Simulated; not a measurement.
TaO3: the effect of target pressure

The system is TaO3.

```
CELL_PARAMETERS angstrom
3.96034 0.00000 0.00000
0.00000 3.96034 0.00000
0.00000 0.00000 3.96034
ATOMIC_POSITIONS crystal
Ta 0.50000 0.50000 0.50000
O 0.50000 0.00000 0.50000
O 0.50000 0.50000 0.00000
O 0.00000 0.50000 0.50000
```

The cell comes from a database or a generator and needn't be the stable form of this composition.

Alike in all runs:

- Program: an electronic-structure code
- Task: relaxation of cell and atoms
- Functional: PBEsol
- Potentials or basis: built-in PAW
- Cutoff: 420 eV (not typed: the program's choice for these potentials)
- k mesh: 7 × 7 × 7
- Occupations: fermi-dirac, width 0.05 eV
- Spin: no spin polarisation

Each run relaxes the cell or the atoms first.

Question: One run gave: relaxed volume 13.88 Å³/atom. Which target pressure did it use?
A. 0 GPa
B. 30 GPa
C. 10 GPa
D. 20 GPa
E. 2 GPa

Answer: D.

| target pressure | relaxed volume (Å³/atom) |
| --- | --- |
| 0 GPa | 15.09 |
| 2 GPa | 14.94 |
| 5 GPa | 14.73 |
| 10 GPa | 14.42 |
| 20 GPa | 13.88 |
| 30 GPa | 13.43 |

Caveats: the plane-wave basis is chosen anew once the cell has moved, so the energies of steps on either side of that aren't comparable; an odd number of electrons without spin polarisation forces a metal; a magnetic or distorted state may lie lower; the PAW data sets come from PBE, with cores solved anew for the run's functional, which leaves a small shift of forces and pressure.

Cost: 6 timed runs behind this (PBEsol cell relaxation; inputs of 4 atoms) took 6.3 to 8.2 s of wall time each (median 7.3 s), on 2 threads of Arm Neoverse V1. Launch command: `dft run input.yaml --threads 2 --pin off --max-ram 5632MiB --backend cpu --events-out ev --progress --plain --runs-dir out`. The hosts were shared, and the program was a development build.
